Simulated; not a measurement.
# Ni: varying the input, part 2 of 2

Aim: change settings of a sound input for Ni at random, sound and unsound, see how each run ends, and step back from each failure until it runs.

DFT PBE, scalar-relativistic, plane waves, PAW for the reference; the trials change it, as their inputs show. The steps go on from the part before.

These settings were drawn at random to show what each does; none of the numbers is a converged property of the crystal.

The input of step 2, to which the differences refer:

```yaml
crystal:
  lattice:
    - [0.0, 1.76795, 1.76795]
    - [1.76795, 0.0, 1.76795]
    - [1.76795, 1.76795, 0.0]
  atoms:
    - { symbol: Ni, position: [0.0, 0.0, 0.0], spin: 2.0 }
basis:
  ecutwfc: 420
kpoints:
  mp_grid: { grid: [8, 8, 8] }
hamiltonian:
  xc: pbe
scf:
  occupations: { method: gaussian, width: 0.1 }
  lower_state_search: "off"
output:
  forces: true
  stress: true
  eigenvalues: true
  populations: true
magnetization:
  spin_polarized: true
```

### Step 7. Trial 4

Input file input.yaml:

```yaml
crystal:
  lattice:
    - [0.0, 1.76795, 1.76795]
    - [1.76795, 0.0, 1.76795]
    - [1.76795, 1.76795, 0.0]
  atoms:
    - { symbol: Ni, position: [0.0, 0.0, 0.0], spin: 0.81 }
basis:
  ecutwfc: 420
  xc_grid: 4
kpoints:
  mp_grid: { kspacing: 1.1 }
hamiltonian:
  xc: pbe
  hubbard: { sites: [{ species: Ni, l: d, u_eff: 1.0 }] }
scf:
  occupations: { method: methfessel_paxton, width: 0.24 }
  lower_state_search: "off"
  n_extra_bands: 3
output:
  forces: true
  stress: true
  eigenvalues: true
  populations: true
magnetization:
  spin_polarized: true
```

The run is started by

```sh
dft run input.yaml --threads 1 --pin off --max-ram 1331MiB --backend cpu --events-out ev --progress --plain --runs-dir out
```

Standard output (excerpt; [...] marks lines left out):

```text
Warning: the band count 12 (scf.n_extra_bands) hosts the net moment |M| = 0.8100 μB (N_el = 18) but caps the reachable moment at 2·n_bands − N_el = 6.0000 μB, below the 14 bands that the automatic rule leaves for it — a moment growing past the seed, or the majority channel's smearing [...]
Warning: RAYON_NUM_THREADS=1 ignored (pool sized by the plan → 1); use --threads N
Ni: projections on atomic orbitals take those of the free atom [Ne] 3s2 3p6 3d8 4s2, of charge +0.00 (hamiltonian.pseudopotentials.projection_atoms); the dataset's partial waves leave at most 1.6e-6 of an orbital's norm unspanned inside its sphere
scf.n_extra_bands = 3 over 9 filled bands (N_el = 18.0): the run solves 12 bands
[...]
Pseudopotentials: kind: paw
Pseudopotential: Ni, paw, valence charge 18, recommended cutoff 420 eV (normal), Ni.paw
Functional definition: PBE
[...]
Crystal: 1 atoms, lattice volume = 11.052 Å³
Basis set: ecut = 420 eV, 181 PW (Γ), exchange–correlation on 72×72×72 points (64 copies of the dense FFT grid, shifted against one another)
[...]
SCF converged after 18 iterations
Magnetization: 1.1111 μB (9.5556 up, 8.4444 down)
Absolute magnetization: 1.2159 μB (∫|ρ↑−ρ↓|, with the PAW one-centre terms)
Spin contamination: 0.0095 ħ² per cell (⟨S²⟩ above its minimum at these occupations)
Per-site moments (μB) at R_I (Å): [(1.1562815605198207, 1.0313567828839743)]
Free energy (F): -5839.169365 eV
[...]
E sigma→0 (E₀):  -5839.166542 eV
Entropy (-TS):   -0.011295 eV (-11.295 meV/atom)
Fermi energy:    17.456523 eV
[...]
--- Forces (eV/Å), atoms counted from 1 ---
  atom   1  Ni    -0.00000000     0.00000000     0.00000000
[...]
--- Stress (GPa, compression-positive) ---
        6.259990      -0.000000       0.000000
       -0.000000       6.259990      -0.000000
        0.000000       0.000000       6.259990
  P = ⅓ Tr σ = 6.2600 GPa (62.600 kbar)
--- Band table (eV; the first three rows and the last of 8) ---
  k-point 0 ↑: bands = ["-86.3813", "-46.6300", "-46.6300", "-46.6300", "8.7794", "14.3563", "14.3563", "14.3563", "15.7842", "15.7842", "41.1780", "45.0392"]
[...]
Occupation matrices written to <dir>
--- Löwdin populations: 1 site ---
  site symbol       q [e]    m [muB]
     0     Ni     17.8079     1.1524
  spilling = 0.010674 (of n_electrons = 18.000000)
```

Wall time 1.4 s (1 thread of an x86-64 CPU, shared host); peak memory 0.32 GiB.

The run converges in 18 SCF iterations on 4 irreducible k-points: pressure 6.26 GPa, no gap on the mesh, cell moment 1.11 μB. It warns that the count of filled bands differs between k-points; that the state wasn't tested for a lower one. Under a U the state reached may not be the lowest.

### Step 8. Trial 5

Input file input.yaml:

```yaml
crystal:
  lattice:
    - [0.0, 1.76795, 1.76795]
    - [1.76795, 0.0, 1.76795]
    - [1.76795, 1.76795, 0.0]
  atoms:
    - { symbol: Ni, position: [0.0, 0.0, 0.0], spin: 0.81 }
  symmetry: { tolerance: 0.001 }
total_charge: -1
basis:
  ecutwfc: 190
kpoints:
  mp_grid: { kspacing: 1.4 }
hamiltonian:
  xc: pbesol
  hubbard: { sites: [{ species: Ni, l: d, u: 6.7, j: 0.8 }] }
scf:
  occupations: { method: fixed }
  lower_state_search: "off"
  eigensolver: { real_solve: false }
  max_iter: 55
output:
  forces: true
  stress: true
  eigenvalues: true
  populations: true
  optics: { e_range: [0, 10], sigma: 0.2 }
magnetization:
  spin_polarized: true
```

The run is started by

```sh
dft run input.yaml --threads 1 --pin off --max-ram 1331MiB --backend cpu --events-out ev --progress --plain --runs-dir out
```

Standard output:

```text
Error: inconsistent input (scf.occupations.method, magnetization): a σ = 0 step fill (method: fixed, or a smearing width below the step floor) cannot realise an odd electron count (19) without a locked total moment — the per-k integer fill puts the same N_el/2 bands in each spin channel; set magnetization.spin_polarized: true with magnetization.spin_locking.lock_magnetization: hard and an odd magnetization.initial_magnetization (the unpaired electron then fills one channel), or use a smearing method with a finite width, such as fermi_dirac
```

Wall time 0.18 s (1 thread, shared host); peak memory 0.1 GiB.

The program refuses the input.

### Step 9. Trial 5, with the occupations set back

Changes to input.yaml since step 8:

```diff
@@ -17,3 +17,3 @@
 scf:
-  occupations: { method: fixed }
+  occupations: { method: gaussian, width: 0.1 }
   lower_state_search: "off"
```

The run is started by

```sh
dft run input.yaml --threads 1 --pin off --max-ram 1331MiB --backend cpu --events-out ev --progress --plain --runs-dir out
```

Standard output (excerpt; [...] marks lines left out):

```text
Warning: basis.ecutwfc = 190 eV is below the records' recommended 420 eV, and the density's cutoff is lower with it unless basis.ecutrho_ratio is high enough to keep the records' density cutoff: compare with a run at a higher cutoff
Warning: RAYON_NUM_THREADS=1 ignored (pool sized by the plan → 1); use --threads N
Ni: projections on atomic orbitals take those of the free atom [Ne] 3s2 3p6 3d8 4s2, of charge +0.00 (hamiltonian.pseudopotentials.projection_atoms); the dataset's partial waves leave at most 1.6e-6 of an orbital's norm unspanned inside its sphere
[...]
Pseudopotentials: kind: paw
Pseudopotential: Ni, paw, valence charge 18, recommended cutoff 420 eV (normal), Ni.paw
Functional definition: PBEsol
[...]
Crystal: 1 atoms, lattice volume = 11.052 Å³
Basis set: ecut = 190 eV, 59 PW (Γ), exchange–correlation on 24×24×24 points (8 copies of the dense FFT grid, shifted against one another)
Bands: 14, of which v1, the nominal top of the filled ones, is band 10 counted from 1 (9 counted from 0)
[...]
Per-site moments (μB) at R_I (Å): [(0.11612315756652909, 1.0313567828839743)]
Free energy (F): -5767.169831 eV
[...]
E sigma→0 (E₀):  -5767.167866 eV
Entropy (-TS):   -0.003931 eV (-3.931 meV/atom)
Fermi energy:    15.848895 eV
[...]
--- DFT+U+J on-site energies (Liechtenstein; fll double counting; per corrected site; eV) ---
  site 0 (l=d): U=6.7000  J=0.8000  Tr N=9.5687  E_int=261.386755  E_dc=260.181950  E_U=1.204805
--- Forces (eV/Å), atoms counted from 1 ---
  atom   1  Ni    -0.00000000    -0.00000000     0.00000000
[...]
--- Stress (GPa, compression-positive) ---
     -107.056820      -0.000000       0.000000
        0.000000    -107.056820      -0.000000
       -0.000000      -0.000000    -107.056820
  P = ⅓ Tr σ = -107.0568 GPa (-1070.568 kbar)
--- Band table (eV; the first three rows and the last of 8) ---
  k-point 0 ↑: bands = ["-86.3714", "-45.6939", "-45.6939", "-45.6939", "7.5825", "13.7780", "13.7780", "13.7780", "15.5581", "15.5581", "39.9293", "44.7076", "44.7076", "44.7076"]
[...]
Occupation matrices written to <dir>
--- Löwdin populations: 1 site ---
  site symbol       q [e]    m [muB]
     0     Ni     18.8270     0.1127
  spilling = 0.009104 (of n_electrons = 19.000000)
```

It took 10 s on 1 thread of an x86-64 CPU, shared host; peak memory 0.49 GiB.

The run converges in 14 SCF iterations on 4 irreducible k-points: pressure -107 GPa (with the neutralising background of the charged cell), no gap on the mesh, cell moment 0.11 μB. It warns that the cutoff lies under the recommended one; that the count of filled bands differs between k-points. Under a U the state reached may not be the lowest.

### Step 10. Results

This closing draws on all 2 parts.

```
trial                                                                                                                                     keys drawn  first outcome         set back  last run, energy against the reference (per atom)  its CPU time
    1                                                                                                  the charge, the symmetry keys, the functional      converged             none                                                n/a         2.4 s
    2                                                                        the SCF limits, the k-points, the occupations, the task, the functional        refused         the task                                                n/a         2.7 s
    3                                                                                                                        the wavefunction cutoff      converged             none                                           31.3 meV         1.4 s
    4                                                    the Hubbard term, the band count, the k-points, the occupations, the grid and accuracy keys      converged             none                                                n/a         1.4 s
    5  the Hubbard term, the charge, the wavefunction cutoff, the k-points, the occupations, the solver, the symmetry keys, the task, the functional        refused  the occupations                                                n/a          10 s
```

Of the 5 drawn inputs in this table 3 converged at once. Energies (at zero smearing) are compared only where functional, U, dispersion, potentials, charge, fields and number of atoms are the reference's. The inputs are trials, many of them unsound on purpose. Their numbers show the effect of the settings and aren't properties of the material.
